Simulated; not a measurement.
# GaN: a listed cell, distorted in several ways

How do energy, forces, pressure and gap of GaN change under further strains and shifts, distortions that keep the symmetry, other functionals? Each case is one self-consistent run.

The COD entry's cell or inner coordinates are ideal or old and differ from later refinements, so a difference from it is no clean test against experiment.

Program: an electronic-structure code. Level of theory: DFT PBE, scalar-relativistic, plane waves, PAW. These are calculated values, not measurements.

1 further run of the same task is left out (set aside as unsound or not needed).

## 1. The structure to begin with

It takes space group P6_3mc (No. 186, hexagonal). Conventional cell: a = 3.180 Å, b = 3.180 Å, c = 5.166 Å, α = 90.00°, β = 90.00°, γ = 120.00°. Ga (site symmetry 3m) is surrounded by 4 N at 1.94 to 1.95 Å. N (site symmetry 3m) is surrounded by 4 Ga at 1.94 to 1.95 Å.

Structure file:

```xyz
4
Lattice="3.1800 0.0000 0.0000 -1.5900 2.7540 0.0000 0.0000 0.0000 5.1660" Properties=species:S:1:pos:R:3 pbc="T T T"
Ga    0.0000    1.8360    0.0000
Ga    1.5900    0.9180    2.5830
N     0.0000    1.8360    1.9372
N     1.5900    0.9180    4.5202
```

The structure comes from the Crystallography Open Database.

## 2. A change within a subgroup

The change: strain xx, yy, zz, yz, xz, xy = +1.1, +4.7, +8.9, +0.0, +0.0, +1.0 %; atoms moved by 0.15 Å root mean square, at most 0.16 Å.

Input file input.yaml:

```yaml
crystal:
  lattice:
    - [3.2141210569, 0.0309095967, 0.0]
    - [-1.5802920325, 2.8674736614, 0.0]
    - [0.0, 0.0, 5.62463748]
  atoms:
    - { symbol: Ga, position: [0.3412963684, 0.7051668174, -0.0176666591] }
    - { symbol: Ga, position: [0.6587036316, 0.2948331826, 0.4823333409] }
    - { symbol: "N", position: [0.3730284957, 0.7060521926, 0.3926666591] }
    - { symbol: "N", position: [0.6269715043, 0.2939478074, 0.8926666591] }
basis:
  ecutwfc: 420
kpoints:
  mp_grid: { grid: [12, 12, 6] }
hamiltonian:
  xc: pbe
scf:
  occupations: { method: gaussian, width: 0.02 }
output:
  forces: true
  stress: true
  eigenvalues: true
```

Command:

```
> dft run input.yaml --threads 1 --pin off --max-ram 1331MiB --backend cpu --events-out ev --progress --plain --runs-dir out
```

Standard output (excerpt; [...] marks lines left out):

```text
Warning: RAYON_NUM_THREADS=1 ignored (pool sized by the plan → 1); use --threads N
[...]
Pseudopotentials: kind: paw
Pseudopotential: Ga, paw, valence charge 13, recommended cutoff 420 eV (normal), Ga.paw
Pseudopotential: N, paw, valence charge 5, recommended cutoff 420 eV (normal), N.paw
Functional definition: PBE
[...]
Crystal: 4 atoms, lattice volume = 52.114 Å³
Basis set: ecut = 420 eV, 1039 PW (Γ), exchange–correlation on 48×48×80 points (8 copies of the dense FFT grid, shifted against one another)
Bands: 22, of which v1, the nominal top of the filled ones, is band 18 counted from 1 (17 counted from 0)
Symmetry: 2 space group operations
Space group: P21 (ITA 4), of the structure as read, at distance tolerance 3.7e-5 Å
k-points: 296 of 864 (time reversal used)
[...]
SCF iter   1: F=—  HF=-8334.632685 eV  |F-HF|=—  |Δ(HF+E_count)|=         —  Δρ=1.42e-3  dr2=6.34e-4  ethr=1.77e-3  ⟨swp⟩=5.4  Hψ=27499  notcnv=0
[...]
SCF iter   7: F=-8334.634054 eV  HF=-8334.634054 eV  |F-HF|=1.60e-8  |Δ(HF+E_count)|=   1.99e-8  Δρ=5.03e-6  dr2=8.91e-9  ethr=2.78e-10  ⟨swp⟩=4.0  Hψ=23736  notcnv=0
[...]
SCF converged after 7 iterations
Free energy (F): -8334.634054 eV
[...]
E sigma→0 (E₀):  -8334.634054 eV
Fermi energy:    8.487786 eV
[...]
--- Forces (eV/Å), atoms counted from 1 ---
  atom   1  Ga    -0.03023828    -3.62424525     1.24267754
  atom   2  Ga     0.03023828     3.62424525     1.24267754
  atom   3  N     -0.30333845    -3.68438362    -1.24270620
  atom   4  N      0.30333845     3.68438362    -1.24270620
[...]
--- Stress (GPa, compression-positive) ---
       -9.972338      -2.926359       0.000000
       -2.926358      10.103213       0.000000
        0.000000       0.000000     -14.691545
  P = ⅓ Tr σ = -4.8536 GPa (-48.536 kbar)
--- Band table (eV; the first three rows and the last of 296) ---
  k-point 0: bands = ["-7.5971", "-7.2098", "-5.7996", "-5.7617", "-5.6972", "-5.6829", "-5.5761", "-5.5493", "-5.5478", "-5.4897", "-5.4576", "-4.2308", "2.1084", "6.3385", "7.0904", "7.7489", "7.9288", "8.0762", "8.8993", "11.2628", "15.8355", "16.8379"]
[...]
```

Run time: 64 s. Hardware: 1 thread of an x86-64 CPU, shared host; peak memory 0.6 GiB.

Sizes of the forces (eV/Å): Ga1 3.83, Ga2 3.83, N3 3.90, N4 3.90.

## 3. A distortion that keeps the symmetry

The change: strain xx, yy, zz, yz, xz, xy = +3.5, +3.5, +0.5, +0.0, +0.0, +0.0 %; atoms moved by 0.03 Å root mean square, at most 0.03 Å.

Input file input.yaml:

```yaml
crystal:
  lattice:
    - [3.2928578485, 0.0, 0.0]
    - [-1.6464289243, 2.8516985478, 0.0]
    - [0.0, 0.0, 5.19436134]
  atoms:
    - { symbol: Ga, position: [0.3333333333, 0.6666666667, -0.0058072009] }
    - { symbol: Ga, position: [0.6666666667, 0.3333333333, 0.4941927991] }
    - { symbol: "N", position: [0.3333333333, 0.6666666667, 0.3808072009] }
    - { symbol: "N", position: [0.6666666667, 0.3333333333, 0.8808072009] }
basis:
  ecutwfc: 420
kpoints:
  mp_grid: { grid: [12, 12, 6] }
hamiltonian:
  xc: pbe
scf:
  occupations: { method: gaussian, width: 0.02 }
output:
  forces: true
  stress: true
  eigenvalues: true
```

Command:

```
> dft run input.yaml --threads 1 --pin off --max-ram 1331MiB --backend cpu --events-out ev --progress --plain --runs-dir out
```

Standard output (excerpt; [...] marks lines left out):

```text
Warning: RAYON_NUM_THREADS=1 ignored (pool sized by the plan → 1); use --threads N
[...]
[... 4 set-up lines as earlier in the session ...]
[...]
Crystal: 4 atoms, lattice volume = 48.776 Å³
Basis set: ecut = 420 eV, 965 PW (Γ), exchange–correlation on 48×48×72 points (8 copies of the dense FFT grid, shifted against one another)
Bands: 22, of which v1, the nominal top of the filled ones, is band 18 counted from 1 (17 counted from 0)
Symmetry: 12 space group operations
Space group: P63mc (ITA 186), of the structure as read, at distance tolerance 3.7e-5 Å
k-points: 76 of 864 (time reversal used)
[...]
SCF iter   1: F=—  HF=-8335.770267 eV  |F-HF|=—  |Δ(HF+E_count)|=         —  Δρ=9.96e-4  dr2=2.46e-4  ethr=1.77e-3  ⟨swp⟩=5.4  Hψ=6823  notcnv=0
[...]
SCF iter   6: F=-8335.770924 eV  HF=-8335.770924 eV  |F-HF|=1.79e-9  |Δ(HF+E_count)|=   3.66e-7  Δρ=5.61e-6  dr2=1.43e-8  ethr=2.78e-10  ⟨swp⟩=5.0  Hψ=7397  notcnv=0
[...]
SCF converged after 6 iterations
Free energy (F): -8335.770924 eV
[...]
E sigma→0 (E₀):  -8335.770924 eV
Fermi energy:    9.549709 eV
[...]
--- Forces (eV/Å), atoms counted from 1 ---
  atom   1  Ga     0.00000000    -0.00000000     0.25070614
  atom   2  Ga    -0.00000000     0.00000000     0.25070614
  atom   3  N      0.00000000    -0.00000000    -0.25072692
  atom   4  N     -0.00000000     0.00000000    -0.25072692
[...]
--- Stress (GPa, compression-positive) ---
       -7.924401      -0.000000       0.000000
       -0.000000      -7.924401       0.000000
        0.000000       0.000000      -1.742102
  P = ⅓ Tr σ = -5.8636 GPa (-58.636 kbar)
--- Band table (eV; the first three rows and the last of 76) ---
[... band rows left out ...]
[...]
```

It took 13 s on 1 thread of an x86-64 CPU, shared host; peak memory 0.39 GiB.

## 4. A distortion of lower symmetry

What differs from the listed cell: strain xx, yy, zz, yz, xz, xy = -5.3, -4.6, +1.0, -0.5, +0.0, +0.0 %; atoms moved by 0.15 Å root mean square, at most 0.21 Å.

Input file input.yaml:

```yaml
crystal:
  lattice:
    - [3.0105056786, 0.0, 0.0]
    - [-1.5052528393, 2.6274710847, -0.0145959906]
    - [0.0, -0.0273798, 5.21967474]
  atoms:
    - { symbol: Ga, position: [0.3431841787, 0.6863683575, -0.0315471545] }
    - { symbol: Ga, position: [0.6895736982, 0.3791473963, 0.5019979585] }
    - { symbol: "N", position: [0.3089925547, 0.6179851095, 0.4051975] }
    - { symbol: "N", position: [0.6582495684, 0.3164991367, 0.874351696] }
basis:
  ecutwfc: 420
kpoints:
  mp_grid: { grid: [12, 12, 6] }
hamiltonian:
  xc: pbe
scf:
  occupations: { method: gaussian, width: 0.02 }
output:
  forces: true
  stress: true
  eigenvalues: true
```

Command:

```
> dft run input.yaml --threads 1 --pin off --max-ram 1331MiB --backend cpu --events-out ev --progress --plain --runs-dir out
```

Standard output (excerpt; [...] marks lines left out):

```text
Warning: RAYON_NUM_THREADS=1 ignored (pool sized by the plan → 1); use --threads N
[...]
[... 4 set-up lines as earlier in the session ...]
[...]
Crystal: 4 atoms, lattice volume = 41.287 Å³
Basis set: ecut = 420 eV, 777 PW (Γ), exchange–correlation on 48×48×72 points (8 copies of the dense FFT grid, shifted against one another)
Bands: 22, of which v1, the nominal top of the filled ones, is band 18 counted from 1 (17 counted from 0)
[... 1 set-up line as earlier in the session ...]
Space group: Cm (ITA 8), of the structure as read, at distance tolerance 3.5e-5 Å
k-points: 242 of 864 (time reversal used)
[...]
SCF iter   1: F=—  HF=-8333.814569 eV  |F-HF|=—  |Δ(HF+E_count)|=         —  Δρ=2.12e-3  dr2=1.23e-3  ethr=1.77e-3  ⟨swp⟩=6.0  Hψ=24520  notcnv=0
[...]
SCF iter   6: F=-8333.815054 eV  HF=-8333.815054 eV  |F-HF|=4.38e-8  |Δ(HF+E_count)|=   1.48e-7  Δρ=8.72e-6  dr2=4.27e-8  ethr=2.78e-10  ⟨swp⟩=6.0  Hψ=26061  notcnv=0
[...]
SCF converged after 6 iterations
Free energy (F): -8333.815054 eV
[...]
E sigma→0 (E₀):  -8333.815054 eV
Fermi energy:    12.807115 eV
[...]
--- Forces (eV/Å), atoms counted from 1 ---
  atom   1  Ga     0.00000000    -2.63720851     3.36941320
  atom   2  Ga     0.00000000    -3.97740870     0.87354946
  atom   3  N      0.00000000     4.06886040    -3.76819426
  atom   4  N      0.00000000     2.54573083    -0.47477807
[...]
--- Stress (GPa, compression-positive) ---
       74.338742       0.000000       0.000000
        0.000000      49.467000      -9.479250
        0.000000      -9.479250      15.032929
  P = ⅓ Tr σ = 46.2796 GPa (462.796 kbar)
--- Band table (eV; the first three rows and the last of 242) ---
[... band rows left out ...]
[...]
```

Wall time 37 s (1 thread of an x86-64 CPU, shared host); peak memory 0.51 GiB.

Sizes of the forces (eV/Å): Ga1 4.28, Ga2 4.07, N3 5.55, N4 2.59.

## 5. A distortion of lower symmetry

The change: strain xx, yy, zz, yz, xz, xy = -0.3, +3.6, +7.6, +3.4, -1.9, -3.3 %; atoms moved by 0.15 Å root mean square, at most 0.16 Å.

Input file input.yaml:

```yaml
crystal:
  lattice:
    - [3.1705232615, -0.1063073887, -0.0618509934]
    - [-1.67732653, 2.9052377966, 0.1237064256]
    - [-0.1004787, 0.17404254, 5.56026912]
  atoms:
    - { symbol: Ga, position: [0.3078151808, 0.6271423657, -0.0163194531] }
    - { symbol: Ga, position: [0.6921848192, 0.3193271848, 0.4836805469] }
    - { symbol: "N", position: [0.3720310709, 0.7127807602, 0.3913194531] }
    - { symbol: "N", position: [0.6279689291, 0.3407496893, 0.8913194531] }
basis:
  ecutwfc: 420
kpoints:
  mp_grid: { grid: [12, 12, 6] }
hamiltonian:
  xc: pbe
scf:
  occupations: { method: gaussian, width: 0.02 }
output:
  forces: true
  stress: true
  eigenvalues: true
```

Command:

```
> dft run input.yaml --threads 1 --pin off --max-ram 1331MiB --backend cpu --events-out ev --progress --plain --runs-dir out
```

Standard output (excerpt; [...] marks lines left out):

```text
Warning: 1 symmetry operations that the atoms keep within the bar at which the run's group was sought (crystal.symmetry.tolerance 1.0e-5, or twice it) were not taken beside the 1 unitary ones that the detection took (of a slab, those that keep its plane). If the more symmetric cell is [...]
Warning: RAYON_NUM_THREADS=1 ignored (pool sized by the plan → 1); use --threads N
[...]
[... 4 set-up lines as earlier in the session ...]
[...]
Crystal: 4 atoms, lattice volume = 50.158 Å³
Basis set: ecut = 420 eV, 987 PW (Γ), exchange–correlation on 48×48×80 points (8 copies of the dense FFT grid, shifted against one another)
Bands: 22, of which v1, the nominal top of the filled ones, is band 18 counted from 1 (17 counted from 0)
Symmetry: 1 space group operations
Space group: P1 (ITA 1), of the structure as read, at distance tolerance 3.7e-5 Å
k-points: 436 of 864 (time reversal used)
[...]
SCF iter   1: F=—  HF=-8334.905303 eV  |F-HF|=—  |Δ(HF+E_count)|=         —  Δρ=1.57e-3  dr2=7.19e-4  ethr=1.77e-3  ⟨swp⟩=5.5  Hψ=40644  notcnv=0
[...]
SCF iter   7: F=-8334.906388 eV  HF=-8334.906388 eV  |F-HF|=1.37e-8  |Δ(HF+E_count)|=   2.32e-8  Δρ=4.56e-6  dr2=7.59e-9  ethr=2.78e-10  ⟨swp⟩=4.1  Hψ=35173  notcnv=0
[...]
SCF converged after 7 iterations
Free energy (F): -8334.906388 eV
[...]
E sigma→0 (E₀):  -8334.906388 eV
Fermi energy:    9.055807 eV
[...]
--- Forces (eV/Å), atoms counted from 1 ---
  atom   1  Ga    -1.11062376     1.88269924     1.05844990
  atom   2  Ga    -1.07513493     1.90302899     1.05840815
  atom   3  N      0.70728417    -2.11542096    -1.05844329
  atom   4  N      1.47848958    -1.67033343    -1.05848385
[...]
--- Stress (GPa, compression-positive) ---
        5.379235       5.833169       0.906937
        5.833169      -1.359078      -1.571375
        0.906938      -1.571375     -12.596075
  P = ⅓ Tr σ = -2.8586 GPa (-28.586 kbar)
--- Band table (eV; the first three rows and the last of 436) ---
[... band rows left out ...]
[...]
```

Wall time 82 s (1 thread of an x86-64 CPU, shared host); peak memory 0.72 GiB.

Sizes of the forces (eV/Å): Ga1 2.43, Ga2 2.43, N3 2.47, N4 2.47.

[end of part 1 of 2]
